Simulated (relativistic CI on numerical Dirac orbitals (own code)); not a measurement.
# Ions of seaborgium: ground levels and radial parameters

Each member is run with a single configuration, to see the trend of ground level, magnetic moment, spin-orbit coupling and shell size.

Method: Dirac-Coulomb-Breit CI, KLI orbitals optimised for each configuration, model QED (radiative potential, 1s self-energy scaled to tabulated hydrogen-like ionisation energies), valence Slater integrals scaled by 0.9. Code: relativistic CI on numerical Dirac orbitals (own code) version 3.

## (1) What is computed

```
members      : Sg⁵⁷⁺ [Kr] 4d10 4f3, Sg⁵⁸⁺ [Kr] 4d10 4f2, Sg⁵⁹⁺ [Kr] 4d10 4f, Sg⁶¹⁺ [Kr] 4d9, Sg⁶²⁺ [Kr] 4d8, Sg⁶³⁺ [Kr] 4d7, Sg⁶⁴⁺ [Kr] 4d6
Slater scale : 0.9
```

## (2) Sg⁵⁷⁺, [Kr] 4d10 4f3

Settings, as recorded:

```ini
atom Sg  Z=106  charge=57  electrons=49
nucleus A=269  rms_radius_fm=5.9666
hamiltonian dirac-coulomb  breit=on  qed=on  c_scale=1
orbitals kli  potential=per-configuration
slater_scale 0.9
correlation none
mixing on
configurations
  [Kr] 4d10 4f3
end
```

The run is started by

```
python run_levels.py task.json out
```

The settings of every run stand in task.json; they run in order.

Main fields of the result record, rounded:

```text
status: converged
levels [i, E_cm, J2, conf, term, w_term, jj, w_jj, g, tau_s]:
  - [0, 0, 9, "4f3", "4I*", 0.557, "4f5/2^3", 0.9873, 0.8185, "-"]
  - [1, 73682.812, 3, "4f3", "2D*", 0.4487, "4f5/2^3", 0.9868, 0.8118, "-"]
  - [2, 120158.33, 5, "4f3", "2F*", 0.3906, "4f5/2^3", 0.9803, 0.8121, 0.02675]
  - [3, 247872.94, 11, "4f3", "4I*", 0.8499, "4f5/2^2 4f7/2", 0.9938, 0.9755, 2.328e-06]
  - [4, 284224.38, 9, "4f3", "2G*", 0.35, "4f5/2^2 4f7/2", 0.9852, 0.9855, 3.925e-06]
  - [5, 309598.52, 13, "4f3", "2K*", 0.5966, "4f5/2^2 4f7/2", 0.9717, 0.9899, 0.0003594]
  - [6, 314051.46, 5, "4f3", "4F*", 0.6264, "4f5/2^2 4f7/2", 0.9938, 0.9961, 4.22e-06]
  - [7, 316299.8, 7, "4f3", "2G*", 0.5431, "4f5/2^2 4f7/2", 0.995, 0.9803, 1.456e-05]
lines, the strongest and those to the lowest levels [upper, lower, type, S_au, A_per_s, branching]:
  - [3, 0, "M1", 12.55, 4.295e+05, 1]
  - [4, 0, "M1", 4.106, 2.543e+05, 0.9981]
  - [6, 1, "M1", 3.431, 2.142e+05, 0.904]
  - [6, 2, "M1", 0.6936, 2.273e+04, 0.09592]
  - [7, 0, "M1", 0.5804, 6.193e+04, 0.9016]
n_levels_all: 41
total_energy [Ha]: -38248.090172
configurations [conf, odd, states, E_av_cm, breit_Ha, qed_Ha, corr_Ha]:
  - ["4f3", 1, 364, 538199, 62.57, 46.03, "-"]
radial 4f3 [Ha, bohr]: {"<r^-3>(4f)": 177.04, "<r^1>(4f)": 0.24269, "<r^2>(4f)": 0.066672, "<r^4>(4f)": 0.0069447, "<r^6>(4f)": 0.0010436, "F2(4f,4f)": 2.0086, "F4(4f,4f)": 1.3206, "F6(4f,4f)": 0.96959, "zeta(4f)": 0.34867}
```

It took 0.066 s on 1 thread, shared host.

## (3) Sg⁵⁸⁺, [Kr] 4d10 4f2

Settings, as recorded:

```ini
atom Sg  Z=106  charge=58  electrons=48
nucleus A=269  rms_radius_fm=5.9666
hamiltonian dirac-coulomb  breit=on  qed=on  c_scale=1
orbitals kli  potential=per-configuration
slater_scale 0.9
correlation none
mixing on
configurations
  [Kr] 4d10 4f2
end
```

From the record:

```text
status: converged
levels [i, E_cm, J2, conf, term, w_term, jj, w_jj, g, tau_s]:
  - [0, 0, 8, "4f2", "3H", 0.7815, "4f5/2^2", 0.9984, 0.8391, "-"]
  - [1, 46540.462, 4, "4f2", "3F", 0.6502, "4f5/2^2", 0.9884, 0.7976, 44.04]
  - [2, 165528.18, 0, "4f2", "3P", 0.6913, "4f5/2^2", 0.9845, "-", 0.106]
  - [3, 266755.5, 10, "4f2", "3H", 1, "4f5/2 4f7/2", 1, 1.024, 2.571e-06]
  - [4, 288835.71, 8, "4f2", "1G", 0.4294, "4f5/2 4f7/2", 0.9985, 1.049, 7.849e-06]
  - [5, 293592.42, 6, "4f2", "3F", 1, "4f5/2 4f7/2", 1, 1.074, 3.789e-06]
  - [6, 346266.08, 12, "4f2", "1I", 0.7177, "4f5/2 4f7/2", 0.9705, 1.037, 0.0003116]
  - [7, 351359.32, 4, "4f2", "3P", 0.517, "4f5/2 4f7/2", 0.9826, 1.161, 4.617e-06]
lines, the strongest and those to the lowest levels [upper, lower, type, S_au, A_per_s, branching]:
  - [3, 0, "M1", 8.357, 3.89e+05, 1]
  - [4, 0, "M1", 1.763, 1.273e+05, 0.9993]
  - [5, 0, "M1", 0.1475, 1.438e+04, 0.05448]
  - [5, 1, "M1", 4.295, 2.495e+05, 0.9455]
  - [7, 1, "M1", 1.405, 2.147e+05, 0.9913]
n_levels_all: 13
total_energy [Ha]: -38121.119443
configurations [conf, odd, states, E_av_cm, breit_Ha, qed_Ha, corr_Ha]:
  - ["4f2", 0, 91, 348606, 62.53, 46.04, "-"]
radial 4f2 [Ha, bohr]: {"<r^-3>(4f)": 179.92, "<r^1>(4f)": 0.24098, "<r^2>(4f)": 0.065684, "<r^4>(4f)": 0.0067226, "<r^6>(4f)": 0.00099065, "F2(4f,4f)": 2.0255, "F4(4f,4f)": 1.3324, "F6(4f,4f)": 0.97854, "zeta(4f)": 0.35509}
```

Run time: 0.068 s. Hardware: 1 thread, shared host.

## (4) Sg⁵⁹⁺, [Kr] 4d10 4f

Settings, as recorded:

```ini
atom Sg  Z=106  charge=59  electrons=47
nucleus A=269  rms_radius_fm=5.9666
hamiltonian dirac-coulomb  breit=on  qed=on  c_scale=1
orbitals kli  potential=per-configuration
slater_scale 0.9
correlation none
mixing on
configurations
  [Kr] 4d10 4f
end
```

From the record:

```text
status: converged
levels [i, E_cm, J2, conf, term, w_term, jj, w_jj, g, tau_s]:
  - [0, 0, 5, "4f", "2F*", 1, "4f5/2", 1, 0.8468, "-"]
  - [1, 278649.79, 7, "4f", "2F*", 1, "4f7/2", 1, 1.134, 4.039e-06]
lines, the strongest and those to the lowest levels [upper, lower, type, S_au, A_per_s, branching]:
  - [1, 0, "M1", 3.393, 2.476e+05, 0.9999]
n_levels_all: 2
total_energy [Ha]: -37990.665712
configurations [conf, odd, states, E_av_cm, breit_Ha, qed_Ha, corr_Ha]:
  - ["4f", 1, 14, 159228, 62.5, 46.05, "-"]
radial 4f [Ha, bohr]: {"<r^-3>(4f)": 182.84, "<r^1>(4f)": 0.23929, "<r^2>(4f)": 0.06472, "<r^4>(4f)": 0.0065102, "<r^6>(4f)": 0.00094106, "zeta(4f)": 0.3616}
```

Run time: 0.061 s. Hardware: 1 thread, shared host.

## (5) Sg⁶¹⁺, [Kr] 4d9

Settings, as recorded:

```ini
atom Sg  Z=106  charge=61  electrons=45
nucleus A=269  rms_radius_fm=5.9666
hamiltonian dirac-coulomb  breit=on  qed=on  c_scale=1
orbitals kli  potential=per-configuration
slater_scale 0.9
correlation none
mixing on
configurations
  [Kr] 4d9
end
```

From the record:

```text
status: converged
levels [i, E_cm, J2, conf, term, w_term, jj, w_jj, g, tau_s]:
  - [0, 0, 5, "4d9", "2D", 1, "4d5/2^5", 1, 1.19, "-"]
  - [1, 920513.51, 3, "4d9", "2D", 1, "4d3/2^3 4d5/2^6", 1, 0.7878, 8.034e-08]
lines, the strongest and those to the lowest levels [upper, lower, type, S_au, A_per_s, branching]:
  - [1, 0, "M1", 2.36, 1.241e+07, 0.9971]
n_levels_all: 2
total_energy [Ha]: -37706.35553
configurations [conf, odd, states, E_av_cm, breit_Ha, qed_Ha, corr_Ha]:
  - ["4d9", 0, 10, 368205, 62.31, 46.07, "-"]
radial 4d9 [Ha, bohr]: {"<r^-3>(4d)": 816.27, "<r^1>(4d)": 0.25819, "<r^2>(4d)": 0.076444, "<r^4>(4d)": 0.0085541, "zeta(4d)": 1.6748}
```

It took 0.053 s on 1 thread, shared host.

## (6) Sg⁶²⁺, [Kr] 4d8

Changes to the settings of step 5:

```diff
@@ -1,2 +1,2 @@
-atom Sg  Z=106  charge=61  electrons=45
+atom Sg  Z=106  charge=62  electrons=44
 nucleus A=269  rms_radius_fm=5.9666
@@ -8,3 +8,3 @@
 configurations
-  [Kr] 4d9
+  [Kr] 4d8
 end
```

From the record:

```text
status: converged
levels [i, E_cm, J2, conf, term, w_term, jj, w_jj, g, tau_s]:
  - [0, 0, 8, "4d8", "3F", 0.8285, "4d5/2^4", 0.9987, 1.197, "-"]
  - [1, 43044.276, 4, "4d8", "1D", 0.4829, "4d5/2^4", 0.9998, 1.183, 45.57]
  - [2, 146947.25, 0, "4d8", "1S", 0.5571, "4d5/2^4", 0.9981, "-", 0.1332]
  - [3, 914364.57, 6, "4d8", "3F", 1, "4d3/2^3 4d5/2^5", 1, 1.072, 5.705e-08]
  - [4, 961860.82, 4, "4d8", "3P", 0.5062, "4d3/2^3 4d5/2^5", 0.9991, 1.15, 9.936e-08]
  - [5, 983718.3, 2, "4d8", "3P", 1, "4d3/2^3 4d5/2^5", 1, 1.491, 7.884e-08]
  - [6, 986009.38, 8, "4d8", "1G", 0.8285, "4d3/2^3 4d5/2^5", 0.9987, 1.032, 2.201e-07]
  - [7, 1866136.9, 4, "4d8", "3F", 0.6453, "4d3/2^2 4d5/2^6", 0.9992, 0.8001, 3.822e-08]
lines, the strongest and those to the lowest levels [upper, lower, type, S_au, A_per_s, branching]:
  - [3, 0, "M1", 5.5, 1.62e+07, 0.9244]
  - [4, 1, "M1", 2.39, 1e+07, 0.9937]
  - [5, 1, "M1", 1.078, 8.067e+06, 0.636]
  - [5, 2, "M1", 0.8708, 4.587e+06, 0.3617]
  - [6, 0, "M1", 1.57, 4.509e+06, 0.9925]
n_levels_all: 9
total_energy [Ha]: -37552.794487
configurations [conf, odd, states, E_av_cm, breit_Ha, qed_Ha, corr_Ha]:
  - ["4d8", 0, 45, 771393, 62.17, 46.07, "-"]
radial 4d8 [Ha, bohr]: {"<r^-3>(4d)": 825.39, "<r^1>(4d)": 0.25697, "<r^2>(4d)": 0.075727, "<r^4>(4d)": 0.0083876, "F2(4d,4d)": 1.7591, "F4(4d,4d)": 1.1976, "zeta(4d)": 1.6935}
```

Wall time 0.057 s (1 thread, shared host).

## (7) Sg⁶³⁺, [Kr] 4d7

Changes to the settings of step 6:

```diff
@@ -1,2 +1,2 @@
-atom Sg  Z=106  charge=62  electrons=44
+atom Sg  Z=106  charge=63  electrons=43
 nucleus A=269  rms_radius_fm=5.9666
@@ -8,3 +8,3 @@
 configurations
-  [Kr] 4d8
+  [Kr] 4d7
 end
```

From the record:

```text
status: converged
levels [i, E_cm, J2, conf, term, w_term, jj, w_jj, g, tau_s]:
  - [0, 0, 9, "4d7", "4F", 0.5194, "4d5/2^3", 0.9983, 1.201, "-"]
  - [1, 62993.488, 3, "4d7", "2P", 0.4883, "4d5/2^3", 0.9984, 1.199, "-"]
  - [2, 104452.82, 5, "4d7", "2D", 0.531, "4d5/2^3", 0.9959, 1.201, 0.2715]
  - [3, 920017.58, 7, "4d7", "4F", 0.8071, "4d3/2^3 4d5/2^4", 0.9987, 1.164, 5.081e-08]
  - [4, 951706.56, 9, "4d7", "4F", 0.4112, "4d3/2^3 4d5/2^4", 0.9978, 1.116, 9.425e-08]
  - [5, 969050.42, 3, "4d7", "4P", 0.3803, "4d3/2^3 4d5/2^4", 0.9992, 1.052, 5.347e-08]
  - [6, 980970.3, 5, "4d7", "4P", 0.554, "4d3/2^3 4d5/2^4", 0.9967, 1.367, 9.236e-08]
  - [7, 986320.34, 1, "4d7", "2P", 0.5168, "4d3/2^3 4d5/2^4", 0.9997, 1.624, 7.73e-08]
lines, the strongest and those to the lowest levels [upper, lower, type, S_au, A_per_s, branching]:
  - [3, 0, "M1", 6.714, 1.763e+07, 0.8957]
  - [4, 0, "M1", 4.553, 1.059e+07, 0.9978]
  - [5, 1, "M1", 1.731, 8.685e+06, 0.4643]
  - [5, 2, "M1", 2.296, 1.001e+07, 0.5351]
  - [6, 2, "M1", 1.806, 5.467e+06, 0.505]
n_levels_all: 19
total_energy [Ha]: -37395.990132
configurations [conf, odd, states, E_av_cm, breit_Ha, qed_Ha, corr_Ha]:
  - ["4d7", 0, 120, 1.18056e+06, 62.02, 46.08, "-"]
radial 4d7 [Ha, bohr]: {"<r^-3>(4d)": 834.59, "<r^1>(4d)": 0.25577, "<r^2>(4d)": 0.07502, "<r^4>(4d)": 0.0082254, "F2(4d,4d)": 1.7668, "F4(4d,4d)": 1.203, "zeta(4d)": 1.7124}
```

Run time: 0.056 s. Hardware: 1 thread, shared host.

## (8) Sg⁶⁴⁺, [Kr] 4d6

Changes to the settings of step 7:

```diff
@@ -1,2 +1,2 @@
-atom Sg  Z=106  charge=63  electrons=43
+atom Sg  Z=106  charge=64  electrons=42
 nucleus A=269  rms_radius_fm=5.9666
@@ -8,3 +8,3 @@
 configurations
-  [Kr] 4d7
+  [Kr] 4d6
 end
```

From the record:

```text
status: converged
levels [i, E_cm, J2, conf, term, w_term, jj, w_jj, g, tau_s]:
  - [0, 0, 8, "4d6", "3F", 0.4283, "4d5/2^2", 0.9973, 1.206, "-"]
  - [1, 40871.998, 4, "4d6", "3P", 0.3503, "4d5/2^2", 0.9961, 1.217, 65.11]
  - [2, 142420.86, 0, "4d6", "3P", 0.5958, "4d5/2^2", 0.9904, "-", 0.177]
  - [3, 910044.45, 6, "4d6", "5D", 0.5225, "4d3/2^3 4d5/2^3", 0.9964, 1.298, 5.455e-08]
  - [4, 911247.07, 8, "4d6", "5D", 0.4673, "4d3/2^3 4d5/2^3", 0.9963, 1.186, 6.333e-08]
  - [5, 935249.89, 2, "4d6", "5D", 0.3907, "4d3/2^3 4d5/2^3", 0.9968, 1.198, 4.664e-08]
  - [6, 952831.14, 10, "4d6", "3G", 0.6292, "4d3/2^3 4d5/2^3", 0.9999, 1.127, 2.899e-07]
  - [7, 954373.88, 12, "4d6", "3H", 0.6234, "4d3/2^3 4d5/2^3", 0.9994, 1.093, 0.0002773]
lines, the strongest and those to the lowest levels [upper, lower, type, S_au, A_per_s, branching]:
  - [3, 0, "M1", 4.581, 1.331e+07, 0.7258]
  - [3, 1, "M1", 1.979, 5.007e+06, 0.2731]
  - [4, 0, "M1", 6.959, 1.578e+07, 0.9995]
  - [5, 1, "M1", 2.861, 1.84e+07, 0.8584]
  - [6, 0, "M1", 1.614, 3.423e+06, 0.9923]
n_levels_all: 34
total_energy [Ha]: -37235.751619
configurations [conf, odd, states, E_av_cm, breit_Ha, qed_Ha, corr_Ha]:
  - ["4d6", 0, 210, 1.55891e+06, 61.87, 46.08, "-"]
radial 4d6 [Ha, bohr]: {"<r^-3>(4d)": 843.87, "<r^1>(4d)": 0.25458, "<r^2>(4d)": 0.074323, "<r^4>(4d)": 0.0080674, "F2(4d,4d)": 1.7744, "F4(4d,4d)": 1.2084, "zeta(4d)": 1.7314}
```

Wall time 0.06 s (1 thread, shared host).

## (9) The trend

```csv
ion,open shell,lowest level,LS (%),g,moment (μB),ζ (cm⁻¹),F² (cm⁻¹),<r> (bohr)
Sg⁵⁷⁺,4f,4I°9/2,56,0.818,4.07,76520,440828,0.243
Sg⁵⁸⁺,4f,3H4,78,0.839,3.75,77930,444535,0.241
Sg⁵⁹⁺,4f,2F°5/2,100,0.847,2.50,79360,-,0.239
Sg⁶¹⁺,4d,2D5/2,100,1.190,3.52,367600,-,0.258
Sg⁶²⁺,4d,3F4,83,1.197,5.35,371700,386085,0.257
Sg⁶³⁺,4d,4F9/2,52,1.201,5.97,375800,387766,0.256
Sg⁶⁴⁺,4d,3F4 + 5D,43,1.206,5.39,380000,389443,0.255
```

ζ, F² and <r> are unscaled and averaged over j; the moment is g√(J(J+1)) of the lowest level.

## (10) Summary of results

| quantity | value |
| --- | --- |
| lowest levels | Sg⁵⁷⁺ 4I°9/2, Sg⁵⁸⁺ 3H4, Sg⁵⁹⁺ 2F°5/2, Sg⁶¹⁺ 2D5/2, Sg⁶²⁺ 3F4, Sg⁶³⁺ 4F9/2, Sg⁶⁴⁺ 3F4 + 5D |
| largest moment | 5.97 μB (Sg⁶³⁺) |
| ζ, first and last | 4f 76500, 4d 380000 cm⁻¹ |
| <r>, first and last | 4f 0.243, 4d 0.255 bohr |

The open shell changes along the series (4f, 4d), so ζ and <r> compare only within one shell. The largest moment belongs to Sg⁶³⁺. For Sg⁵⁷⁺, Sg⁶³⁺, Sg⁶⁴⁺ the LS label holds under 70 % of the lowest level: spin-orbit coupling mixes terms. Some configurations were taken from lighter ions with as many electrons. NIST names the ground level of Sg⁶⁴⁺ 5D4.
